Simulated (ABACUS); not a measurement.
MoW:

```xyz
2
Lattice="1.5793 -2.2343 0.0000 1.5793 2.2343 0.0000 0.0000 0.0000 4.4866" Properties=species:S:1:pos:R:3 pbc="T T T"
W     1.5793    0.0000    2.2433
Mo    0.0000    0.0000    0.0000
```

The cell comes from a database or a generator and needn't be the stable form of this composition.

```yaml
Program: ABACUS 3.10.1
Task: single point
Functional: PBEsol
Potentials_or_basis: PseudoDojo NC SR 0.4.1 PBEsol standard
Cutoff: 1102 eV
Density_cutoff: 4408 eV
Basis: plane waves
k_mesh: 10 × 10 × 6
Occupations: fermi-dirac, width 0.05 eV
Spin: no spin polarisation
```

On this cell: pressure -5.4 GPa; largest force under 0.003 eV/Å; band gap on the k mesh none (metal or under the smearing width).

The same run follows on a disturbed copy (atoms moved at random, drawn with an rms of 0.05 Å):

```
W Mo
1.0
     1.57928   -2.23430    0.00000
     1.57928    2.23430    0.00000
     0.00000    0.00000    4.48659
W Mo
1 1
Direct
  0.50761 0.51712 0.50637
  0.00711 0.00345 0.01141
```

Problem. What does the disturbed cell give?

Solution. The energy (extrapolated to zero smearing) moves by -0.5 meV/atom; pressure -5.3 GPa; largest force 0.387 eV/Å; band gap on the k mesh none (metal or under the smearing width).

Forces in eV/Å, atoms in the order of the input:
```
W   -0.101 -0.194  0.319
Mo   0.101  0.194 -0.319
```

Stress tensor (GPa, compression positive):
```
-4.39  0.00 -0.04
 0.00 -5.42 -0.09
-0.04 -0.09 -6.18
```

Of two timed runs behind this (PBEsol single point; inputs of 2 atoms), the shorter took 19 s of wall time and the longer 46 s, on 4 MPI ranks of Intel Xeon 6975P-C (Granite Rapids). Launch command: `OMP_NUM_THREADS=1 mpirun -np 4 abacus > log`. The hosts were shared with other jobs, which can slow a run.
